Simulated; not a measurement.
# Ni3S4: structure and electronic properties, part 3 of 4

The task, for Ni3S4: find the equilibrium cell and compute bands, density of states and charges.

DFT PBE, scalar-relativistic, plane waves, PAW. The steps go on from the part before.

## 4. Full relaxation

input.yaml

```yaml
crystal:
  lattice:
    - [0.0, 4.7289402452, 4.7289402452]
    - [4.7289402452, 0.0, 4.7289402452]
    - [4.7289402452, 4.7289402452, 0.0]
  atoms:
    - { symbol: Ni, position: [0.75, 0.75, 0.75] }
    - { symbol: Ni, position: [0.5, 0.5, 0.5] }
    - { symbol: Ni, position: [0.125, 0.125, 0.125] }
    - { symbol: Ni, position: [0.625, 0.125, 0.125] }
    - { symbol: Ni, position: [0.125, 0.125, 0.625] }
    - { symbol: Ni, position: [0.125, 0.625, 0.125] }
    - { symbol: S, position: [0.8835669167, 0.8835669167, 0.8835669167] }
    - { symbol: S, position: [0.90070075, 0.3664330833, 0.3664330833] }
    - { symbol: S, position: [0.8835669167, 0.8835669167, 0.34929925] }
    - { symbol: S, position: [0.3664330833, 0.90070075, 0.3664330833] }
    - { symbol: S, position: [0.34929925, 0.8835669167, 0.8835669167] }
    - { symbol: S, position: [0.3664330833, 0.3664330833, 0.3664330833] }
    - { symbol: S, position: [0.8835669167, 0.34929925, 0.8835669167] }
    - { symbol: S, position: [0.3664330833, 0.3664330833, 0.90070075] }
basis:
  ecutwfc: 420
kpoints:
  mp_grid: { grid: [8, 8, 8] }
hamiltonian:
  xc: pbe
scf:
  occupations: { method: gaussian, width: 0.1 }
output:
  forces: true
  stress: true
  eigenvalues: true
  write_density: true
  write_potential: true
  elf: true
  volumetric_format: npy
relax:
  adjacent_minimum: "off"
  f_tol: 0.005
  max_steps: 80
  cell: { stress_tol: 0.05 }
```

Launch:

```
dft run input.yaml --threads 4 --pin off --max-ram 10240MiB --backend cpu --events-out ev --progress --plain --runs-dir out
```

Output:

```text
Warning: RAYON_NUM_THREADS=4 ignored (pool sized by the plan → 4); use --threads N
[... 9 set-up lines as earlier in the session ...]
Crystal: 14 atoms, lattice volume = 211.505 Å³
Basis set: ecut = 420 eV, 4111 PW (Γ), exchange–correlation on 90×90×90 points (8 copies of the dense FFT grid, shifted against one another)
Bands: 94, of which v1, the nominal top of the filled ones, is band 78 counted from 1 (77 counted from 0)
[... 1 set-up line as earlier in the session ...]
Space group: Fd-3m (ITA 227), of the structure as read, at distance tolerance 6.0e-5 Å
k-points: 29 of 512
[... 8 set-up lines as earlier in the session ...]
SCF iter   1: F=—  HF=-42260.237567 eV  |F-HF|=—  |Δ(HF+E_count)|=         —  Δρ=9.36e-3  dr2=1.29e-1  ethr=1.77e-3  ⟨swp⟩=6.0  Hψ=10439  notcnv=0  defer=51
preconditioner: auto → Kerker (q_TF=auto, 2.593 Å⁻¹)  [metal: Δε(μ)=0.020 eV  Ē_g=8.123 eV  σ=0.100 eV  W_gap=0.11  n_scr=58 (ndim 8)  ℏωp=26.5 eV  f_vac=0.005  D(μ)=8.82/eV (n_scr^D=64)]
SCF iter   2: F=—  HF=-42260.229057 eV  |F-HF|=—  |Δ(HF+E_count)|=   8.51e-3  Δρ=3.25e-3  dr2=1.74e-2  ethr=8.26e-5  ⟨swp⟩=1.1  Hψ=3177  notcnv=0  defer=60
SCF iter   3: F=—  HF=-42260.228067 eV  |F-HF|=—  |Δ(HF+E_count)|=   9.91e-4  Δρ=5.67e-4  dr2=6.66e-4  ethr=1.11e-5  ⟨swp⟩=1.1  Hψ=2503  notcnv=0  defer=60
SCF iter   4: F=—  HF=-42260.228151 eV  |F-HF|=—  |Δ(HF+E_count)|=   8.47e-5  Δρ=1.68e-4  dr2=6.56e-5  ethr=4.27e-7  ⟨swp⟩=2.0  Hψ=4733  notcnv=0  defer=60
SCF iter   5: F=—  HF=-42260.228144 eV  |F-HF|=—  |Δ(HF+E_count)|=   7.15e-6  Δρ=1.05e-4  dr2=2.08e-5  ethr=4.21e-8  ⟨swp⟩=2.1  Hψ=3418  notcnv=0  defer=60
SCF iter   6: F=—  HF=-42260.228142 eV  |F-HF|=—  |Δ(HF+E_count)|=   2.04e-6  Δρ=4.08e-5  dr2=4.74e-6  ethr=1.33e-8  ⟨swp⟩=2.0  Hψ=3511  notcnv=0  defer=60
SCF iter   7: F=—  HF=-42260.228142 eV  |F-HF|=—  |Δ(HF+E_count)|=   1.03e-8  Δρ=7.31e-6  dr2=2.38e-7  ethr=3.04e-9  ⟨swp⟩=1.0  Hψ=2498  notcnv=0  defer=60
SCF iter   8: F=-42260.228142 eV  HF=-42260.228142 eV  |F-HF|=7.04e-9  |Δ(HF+E_count)|=   3.53e-8  Δρ=4.08e-6  dr2=4.55e-8  ethr=6.41e-11  ⟨swp⟩=13.4  Hψ=20135  notcnv=0
SCF 1 converged in 8 iterations: F = -42260.228142 eV  dr2 = 4.55e-8
relax step   1: F+E_penalty+E_count = -42260.22814222 eV  Δ(F+E_penalty+E_count) = +0.000e0 eV  max|allowed force component| = 9.284e-3 eV/Å  Δτ_max = 0.0000 Å  P = -0.018 GPa  Ω = 211.505 Å³  (8 SCF iters, dr2 threshold 1.00e-7 eV, accepted)
Crystal: 14 atoms, lattice volume = 211.500 Å³
[... 2 set-up lines as earlier in the session ...]
iter 1 solved again at ethr=7.34e-8 eV; its pass at ethr=3.10e-3 eV (dr2=1.15e-4 eV) is discarded
SCF iter   1: F=—  HF=-42260.228198 eV  |F-HF|=—  |Δ(HF+E_count)|=         —  Δρ=2.45e-4  dr2=1.14e-4  ethr=7.34e-8  ⟨swp⟩=1.0  Hψ=7768  notcnv=0
preconditioner: auto → Kerker (q_TF=auto, 2.593 Å⁻¹)  [metal: Δε(μ)=0.011 eV  Ē_g=8.129 eV  σ=0.100 eV  W_gap=0.06  n_scr=58 (ndim 8)  ℏωp=26.5 eV  f_vac=0.004  D(μ)=9.09/eV (n_scr^D=64)]
SCF iter   2: F=—  HF=-42260.228185 eV  |F-HF|=—  |Δ(HF+E_count)|=   1.23e-5  Δρ=8.52e-5  dr2=1.69e-5  ethr=7.32e-8  ⟨swp⟩=1.0  Hψ=2726  notcnv=0
SCF iter   3: F=—  HF=-42260.228341 eV  |F-HF|=—  |Δ(HF+E_count)|=   1.55e-4  Δρ=1.84e-5  dr2=1.12e-6  ethr=1.09e-8  ⟨swp⟩=1.0  Hψ=2726  notcnv=0
SCF iter   4: F=—  HF=-42260.228189 eV  |F-HF|=—  |Δ(HF+E_count)|=   1.52e-4  Δρ=4.46e-6  dr2=2.98e-8  ethr=7.21e-10  ⟨swp⟩=1.0  Hψ=2726  notcnv=0
SCF iter   5: F=—  HF=-42260.228189 eV  |F-HF|=—  |Δ(HF+E_count)|=  5.46e-10  Δρ=1.83e-6  dr2=9.63e-9  ethr=1.91e-11  ⟨swp⟩=2.0  Hψ=3692  notcnv=0
SCF iter   6: F=-42260.228189 eV  HF=-42260.228189 eV  |F-HF|=8.88e-10  |Δ(HF+E_count)|=  1.16e-10  Δρ=6.34e-7  dr2=1.36e-9  ethr=3.45e-12  ⟨swp⟩=6.0  Hψ=14203  notcnv=0
SCF 2 converged in 6 iterations: F = -42260.228189 eV  dr2 = 1.36e-9
relax step   2: F+E_penalty+E_count = -42260.22818897 eV  Δ(F+E_penalty+E_count) = -4.676e-5 eV  max|allowed force component| = 4.438e-3 eV/Å  Δτ_max = 0.0005 Å  P = -0.007 GPa  Ω = 211.500 Å³  energy of the carried Pulay correction = +9.734e-7 eV  (6 SCF iters, dr2 threshold 5.39e-9 eV, accepted)
[... 1 set-up line as earlier in the session ...]
iter 1 solved again at ethr=2.41e-7 eV; its pass at ethr=3.10e-3 eV (dr2=3.76e-4 eV) is discarded
SCF iter   1: F=—  HF=-42260.228202 eV  |F-HF|=—  |Δ(HF+E_count)|=         —  Δρ=7.57e-7  dr2=1.64e-9  ethr=2.41e-7  ⟨swp⟩=3.2  Hψ=18427  notcnv=0
eigensolver tolerance schedule: the retry pair's looser diagonalisation over-reported the residual by 229236.76 of it (diagonalisation noise at an unbounded share of the residual, at the tolerance the schedule requests for it); recorded, not acted on — ethr = c·dr2/N_el stays at c = 1.0e-1
preconditioner: auto → Kerker (q_TF=auto, 2.593 Å⁻¹)  [metal: Δε(μ)=0.010 eV  Ē_g=8.129 eV  σ=0.100 eV  W_gap=0.06  n_scr=58 (ndim 8)  ℏωp=26.5 eV  f_vac=0.004  D(μ)=9.09/eV (n_scr^D=64)]
SCF iter   2: F=—  HF=-42260.228189 eV  |F-HF|=—  |Δ(HF+E_count)|=   1.30e-5  Δρ=7.75e-7  dr2=1.30e-9  ethr=1.05e-12  ⟨swp⟩=3.7  Hψ=7564  notcnv=0
SCF iter   3: F=—  HF=-42260.228189 eV  |F-HF|=—  |Δ(HF+E_count)|=    0.00e0  Δρ=3.54e-7  dr2=4.36e-10  ethr=1.00e-12  ⟨swp⟩=1.0  Hψ=2726  notcnv=0
iter 4 did not close the SCF: its close was put off for the readings that it lacked (scf_convergence_deferred on its scf_iter line)
SCF iter   4: F=-42260.228189 eV  HF=-42260.228189 eV  |F-HF|=1.46e-11  |Δ(HF+E_count)|=  3.64e-11  Δρ=1.28e-7  dr2=5.23e-11  ethr=1.00e-12  ⟨swp⟩=1.0  Hψ=2726  notcnv=0
iter 5 did not close the SCF: its close was put off for the readings that it lacked (scf_convergence_deferred on its scf_iter line)
SCF iter   5: F=-42260.228189 eV  HF=-42260.228189 eV  |F-HF|=1.46e-11  |Δ(HF+E_count)|=    0.00e0  Δρ=1.28e-7  dr2=2.28e-11  ethr=1.00e-12  ⟨swp⟩=1.0  Hψ=2726  notcnv=0
iter 6 did not close the SCF: its close was put off for the readings that it lacked (scf_convergence_deferred on its scf_iter line)
SCF iter   6: F=-42260.228189 eV  HF=-42260.228189 eV  |F-HF|=2.18e-11  |Δ(HF+E_count)|=  2.91e-11  Δρ=8.65e-8  dr2=8.98e-12  ethr=1.00e-12  ⟨swp⟩=1.0  Hψ=2726  notcnv=0
iter 7 did not close the SCF: its close was put off for the readings that it lacked (scf_convergence_deferred on its scf_iter line)
SCF iter   7: F=-42260.228189 eV  HF=-42260.228189 eV  |F-HF|=7.28e-12  |Δ(HF+E_count)|=  2.18e-11  Δρ=4.99e-8  dr2=2.67e-12  ethr=1.00e-12  ⟨swp⟩=1.0  Hψ=2726  notcnv=0
SCF iter   8: F=-42260.228189 eV  HF=-42260.228189 eV  |F-HF|=1.46e-11  |Δ(HF+E_count)|=  7.28e-12  Δρ=2.41e-8  dr2=6.47e-13  ethr=1.00e-12  ⟨swp⟩=3.8  Hψ=10600  notcnv=0
SCF 3 converged in 8 iterations: F = -42260.228189 eV  dr2 = 6.47e-13
relax step   3: F+E_penalty+E_count = -42260.22818897 eV  Δ(F+E_penalty+E_count) = -8.949e-10 eV  max|allowed force component| = 4.436e-3 eV/Å  Δτ_max = 0.0000 Å  P = -0.007 GPa  Ω = 211.500 Å³  stress off target by 7.40e-3 GPa  SCF on the basis re-selected at this cell (its energy is not comparable with the rows above)  (8 SCF iters)
basis re-selected at this cell: Δ(F+E_penalty+E_count) = -8.949e-10 eV, ΔP = -0.000 GPa vs the last step (what re-selecting the basis moved, of the pressure what is left beyond the Pulay correction that the steps carried, after the strain that the cell walked since its last selection, with what the two solves' SCF thresholds leave and, on support functions, any second-order correction that the steps lacked; it is no measure of the basis error at this ecutwfc). This SCF's stress stands 7.40e-3 GPa from its target on what of the cell is left free (relax.cell.stress_tol is 5.00e-2 GPa) and its largest allowed force component is 4.44e-3 eV/Å (relax.f_tol is 5.00e-3 eV/Å): within both
SCF converged after 8 iterations
Free energy (F): -42260.228189 eV
Harris-Foulkes:  -42260.228189 eV  (|F-HF|=1.46e-11)
Internal energy: -42260.182733 eV  (E = F + TS)
E sigma→0 (E₀):  -42260.205461 eV
Entropy (-TS):   -0.045456 eV (-3.247 meV/atom)
Fermi energy:    10.786863 eV
--- Per-component energies (eV) ---
  E_band       = -2394.196728
  E_kinetic    = 2547.757235
  E_local      = -29401.394861  (includes V_loc(G=0)·N_el)
  E_nonlocal   = 4037.780942
  E_hartree    = 12480.390783
  E_xc         = -1285.826363
  E_vxc        = -1356.530010  (∫ρ·V_xc dr)
  E_paw        = -14576.281258  (= ΣΔE_a)
  E_vpaw       = -3182.594734  (= ΣTr[D̂ρ^β])
  E_aug_tail   = 0.003179  (compensation charges beyond the density's cutoff)
  E_ewald      = -16062.612390
  E_smearing   = -0.045456  (= −TS)
  E_closure    = -0.000000  (closes the sum)
  Σ components = -42260.228189   (vs F -42260.228189, Δ=0.00e0)
--- Forces (eV/Å), atoms counted from 1 ---
  atom   1  Ni    -0.00000000     0.00000000    -0.00000000
  atom   2  Ni    -0.00000000     0.00000000     0.00000000
  atom   3  Ni     0.00000000    -0.00000000     0.00000000
  atom   4  Ni    -0.00000000    -0.00000000     0.00000000
  atom   5  Ni    -0.00000000    -0.00000000    -0.00000000
  atom   6  Ni    -0.00000000    -0.00000000    -0.00000000
  atom   7  S      0.00443555     0.00443555     0.00443555
  atom   8  S     -0.00443555     0.00443555     0.00443555
  atom   9  S     -0.00443555    -0.00443555     0.00443555
  atom  10  S      0.00443555    -0.00443555     0.00443555
  atom  11  S      0.00443555    -0.00443555    -0.00443555
  atom  12  S     -0.00443555    -0.00443555    -0.00443555
  atom  13  S     -0.00443555     0.00443555    -0.00443555
  atom  14  S      0.00443555     0.00443555    -0.00443555
  max |Σ_I F_I| component: 2.26e-17 eV/Å
--- Stress (GPa, compression-positive) ---
       -0.007397       0.000000       0.000000
        0.000000      -0.007397      -0.000000
        0.000000      -0.000000      -0.007397
  P = ⅓ Tr σ = -0.0074 GPa (-0.074 kbar)
--- Band table (eV; the first three rows and the last of 29) ---
  k-point 0: bands = ["-93.2783", "-93.2780", "-93.2780", "-93.2780", "-92.6559", "-92.6558", "-53.6791", "-53.6791", "-53.6791", "-53.6791", "-53.6791", "-53.6774", "-53.6774", "-53.6774", "-53.6532", "-53.6483", "-53.6483", "-53.6483", "-53.0620", "-53.0620", "-53.0620", "-53.0619", "-53.0619", "-53.0619", "-4.7232", "-2.8782", "-2.5246", "-2.5246", "-2.5246", "-2.2362", "-2.2362", "-2.2362", "3.0862", "3.7328", "3.7328", "3.7328", "4.0754", "4.7168", "4.7168", "6.1693", "6.1693", "6.3298", "6.3298", "6.3298", "6.6290", "6.6290", "6.6290", "6.8607", "6.8607", "6.8607", "7.8385", "7.8385", "8.1352", "8.1352", "8.1352", "8.1926", "8.3210", "8.3210", "8.3210", "8.5684", "8.5684", "8.5684", "8.6207", "8.6207", "8.6207", "8.6937", "8.6937", "8.7675", "8.7675", "8.7675", "9.0601", "9.0601", "9.0601", "9.1181", "9.1181", "11.2378", "11.2378", "11.2378", "11.8610", "11.8610", "11.8610", "12.1185", "12.1185", "12.1185", "12.2508", "12.2508", "14.4923", "14.4923", "14.4923", "15.3427", "15.8392", "16.2694", "16.2694", "16.2694"]
  k-point 1: bands = ["-93.2782", "-93.2780", "-93.2780", "-93.2780", "-92.6559", "-92.6559", "-53.6791", "-53.6791", "-53.6791", "-53.6790", "-53.6790", "-53.6774", "-53.6774", "-53.6774", "-53.6531", "-53.6484", "-53.6483", "-53.6483", "-53.0620", "-53.0620", "-53.0620", "-53.0619", "-53.0619", "-53.0619", "-4.6730", "-2.9235", "-2.5981", "-2.5198", "-2.5198", "-2.2479", "-2.2479", "-2.2335", "3.1870", "3.7974", "3.7974", "3.8617", "4.1484", "4.7601", "4.7601", "6.1372", "6.1372", "6.2822", "6.3392", "6.3392", "6.5889", "6.5889", "6.6084", "6.7427", "6.8592", "6.8592", "7.6258", "7.6258", "8.0382", "8.1849", "8.1849", "8.1904", "8.2812", "8.3343", "8.3343", "8.4557", "8.4557", "8.5581", "8.6206", "8.6444", "8.6444", "8.7570", "8.7570", "8.8644", "8.8802", "8.8802", "8.9952", "8.9952", "9.1001", "9.2311", "9.2311", "11.0182", "11.1699", "11.1699", "11.7624", "11.7624", "11.7742", "11.9044", "12.0651", "12.0651", "12.1847", "12.1847", "14.6379", "14.6594", "14.6594", "15.5984", "16.0266", "16.3833", "16.5359", "16.5359"]
  k-point 2: bands = ["-93.2782", "-93.2780", "-93.2780", "-93.2780", "-92.6559", "-92.6559", "-53.6791", "-53.6791", "-53.6790", "-53.6788", "-53.6788", "-53.6776", "-53.6776", "-53.6774", "-53.6527", "-53.6488", "-53.6483", "-53.6483", "-53.0620", "-53.0620", "-53.0620", "-53.0619", "-53.0619", "-53.0619", "-4.5279", "-3.1280", "-2.6661", "-2.5060", "-2.5060", "-2.2784", "-2.2784", "-2.2581", "3.4429", "3.9756", "3.9756", "4.1668", "4.3829", "4.8715", "4.8715", "6.0195", "6.0195", "6.1461", "6.3653", "6.3653", "6.4555", "6.5241", "6.5241", "6.5626", "6.7820", "6.7820", "7.3325", "7.3325", "7.6464", "8.1959", "8.1959", "8.2280", "8.2387", "8.2387", "8.3260", "8.4896", "8.4896", "8.5840", "8.6202", "8.6663", "8.6663", "8.7552", "8.7552", "8.8994", "8.8994", "8.9689", "9.1962", "9.1962", "9.2364", "9.3970", "9.3970", "10.5698", "10.9848", "10.9848", "11.4194", "11.4487", "11.4487", "11.5657", "11.8847", "11.8847", "12.1818", "12.1818", "14.9629", "15.1109", "15.1109", "16.0123", "16.4406", "16.7006", "17.0486", "17.0486"]
  k-point 28: bands = ["-93.2781", "-93.2781", "-93.2780", "-93.2780", "-92.6559", "-92.6559", "-53.6790", "-53.6790", "-53.6786", "-53.6786", "-53.6782", "-53.6782", "-53.6778", "-53.6778", "-53.6508", "-53.6508", "-53.6484", "-53.6484", "-53.0620", "-53.0620", "-53.0620", "-53.0620", "-53.0619", "-53.0619", "-3.7405", "-3.7405", "-3.0179", "-3.0179", "-2.2762", "-2.2762", "-2.2438", "-2.2438", "4.5846", "4.5846", "4.5923", "4.5923", "5.2971", "5.2971", "5.4355", "5.4355", "5.5020", "5.5020", "5.9524", "5.9524", "6.2516", "6.2516", "6.4428", "6.4428", "6.5897", "6.5897", "7.0350", "7.0350", "7.6334", "7.6334", "7.7105", "7.7105", "8.4223", "8.4223", "8.4350", "8.4350", "8.5943", "8.5943", "8.6579", "8.6579", "8.6822", "8.6822", "8.8698", "8.8698", "9.1764", "9.1764", "9.2602", "9.2602", "9.6953", "9.6953", "9.9515", "9.9515", "10.1143", "10.1143", "10.8869", "10.8869", "11.1532", "11.1532", "11.3451", "11.3451", "11.8882", "11.8882", "16.8512", "16.8512", "17.1873", "17.1873", "17.7367", "17.7367", "17.8610", "17.8610"]
--- Relaxed structure (2 steps of the walk, 2 accepted, 1 SCFs on fresh bases) ---
  F+E_penalty+E_count = -42260.22818897 eV   max|allowed force component| = 4.436e-3 eV/Å   (the final SCF, on the basis selected at the relaxed cell)
  cell:  # Å, volume = 211.4997 Å³
    - [-9.553822561679228e-36, 4.728897413725361, 4.728897413725361]
    - [4.728897413725361, 2.7069163924757825e-35, 4.728897413725361]
    - [4.728897413725361, 4.728897413725361, -7.961518801399358e-36]
  atoms:
    - { symbol: Ni, position: [0.7499999999999999, 0.7499999999999999, 0.7499999999999999] }
    - { symbol: Ni, position: [0.5, 0.5, 0.5] }
    - { symbol: Ni, position: [0.125, 0.125, 0.125] }
    - { symbol: Ni, position: [0.625, 0.125, 0.125] }
    - { symbol: Ni, position: [0.125, 0.125, 0.625] }
    - { symbol: Ni, position: [0.125, 0.625, 0.125] }
    - { symbol: S, position: [0.8835960058331611, 0.8835960058331611, 0.8835960058331611] }
    - { symbol: S, position: [0.9007880174994833, 0.36640399416683883, 0.3664039941668389] }
    - { symbol: S, position: [0.8835960058331611, 0.8835960058331611, 0.34921198250051644] }
    - { symbol: S, position: [0.36640399416683883, 0.9007880174994833, 0.3664039941668389] }
    - { symbol: S, position: [0.34921198250051644, 0.8835960058331611, 0.8835960058331612] }
    - { symbol: S, position: [0.36640399416683883, 0.36640399416683883, 0.36640399416683883] }
    - { symbol: S, position: [0.8835960058331611, 0.34921198250051644, 0.8835960058331612] }
    - { symbol: S, position: [0.36640399416683883, 0.36640399416683883, 0.9007880174994833] }
```

It took 38 s on 4 threads of an Arm CPU, shared host; peak memory 1 GiB.

Step by step:

```csv
step,energy from step 1 (eV/cell),largest force component (eV/Å),pressure (GPa),volume (Å³)
1,0.0000,0.0093,-0.02,211.51
2,0.0000,0.0044,-0.01,211.50
3,0.0000,0.0044,-0.01,211.50
```

Step 1 is the start. Step 3 repeats the geometry before it on a plane-wave basis chosen anew for that cell, so its energy need not be comparable with the rows above.

|  | before | after | change |
| --- | --- | --- | --- |
| a (Å) | 6.688 | 6.688 | 0.0 % |
| b (Å) | 6.688 | 6.688 | 0.0 % |
| c (Å) | 6.688 | 6.688 | 0.0 % |
| volume (Å³/atom) | 15.11 | 15.11 | 0.0 % |
| shortest distance (Å) | 2.188 | 2.188 | 0.0 % |
| space group (0.01 Å) | Fd-3m | Fd-3m | same |

Forces and stress were held to the start's 48 operations: a distortion of lower symmetry was not tested.

Density in a lattice plane of the grid's cell (edges 6.69 and 6.69 Å, at 0.349 of the third edge), which holds S.

Ten even steps from ' ' (0.05 e/Å³) to '@' (1.14 e/Å³):
```
--......::==%%@@++**@@%%==::....::==%%@@%%%%@@##
**--..  ..--**@@++..++@@**--..  ..::**@@**..++@@
%%==..    ..--##@@####@@##==..    ..--##%%==--%%
%%==::      ..::++%%@@@@##==..      ..--**@@@@@@
**==..          ::==++**++--..        ..::++##%%
--::..            ..::----::..            ..----
......            ....::--::....            ....
......    ............--==++--::................
..........::------::::--++**++--::::::------::..
::......::==**####**==----==++==----++######**--
==::....::++%%@@@@@@@@**--::::::::--**@@@@%%@@%%
%%==::..::==%%@@++==%%%%++::......::++@@%%====%%
@@**::....::++%%**::++@@##--..    ..--**@@**::++
@@**--......::++%%%%%%@@##==..      ..::**@@@@%%
%%++--..    ..::==**%%%%**--..          ::++##%%
==--::..      ....::======::..            ..--==
::::..................::::....              ....
..........::::::::............    ..............
........::--++**++==--::..........::--==----::..
........::++%%@@@@@@##==::......::==**%%%%##++--
```
Columns run along the first of these edges and rows up along the second, over one cell in 24 and 20 even steps from the bottom left corner. Atoms in the plane (fractional): S at (0.90, 0.37), S at (0.37, 0.37), S at (0.88, 0.88), S at (0.37, 0.90).

ELF in the same plane.

Ten even steps from '0' (0.03) to '9' (0.86):
```
841259972279841259984589
973137982028973137982028
985114897437985114896105
986201479999986201488878
986200136899975200147999
874100002345543100002578
432100011111111110000123
111123443211111123443221
111247888631111125788763
421269999984111126999998
842259986798521126997689
973137961159952125896116
785214873017984113798202
786312577668986201479866
986310247899986200137999
875210013578874100002578
442111111124432100000123
111124554321111123444211
111257888763111247888753
411269977898421259998998
```
Columns run along the first of these edges and rows up along the second, over one cell in 24 and 20 even steps from the bottom left corner. Atoms in the plane (fractional): S at (0.90, 0.37), S at (0.37, 0.37), S at (0.88, 0.88), S at (0.37, 0.90).

Both are smooth fields of the valence electrons: close to the nuclei they are not physical.

The highest ELF values outside the cores: 0.89 on the S–Ni line, 0.8 Å from S; 0.89 in the shell around S, 0.7 Å from S.

(Continued in part 4 of 4.)
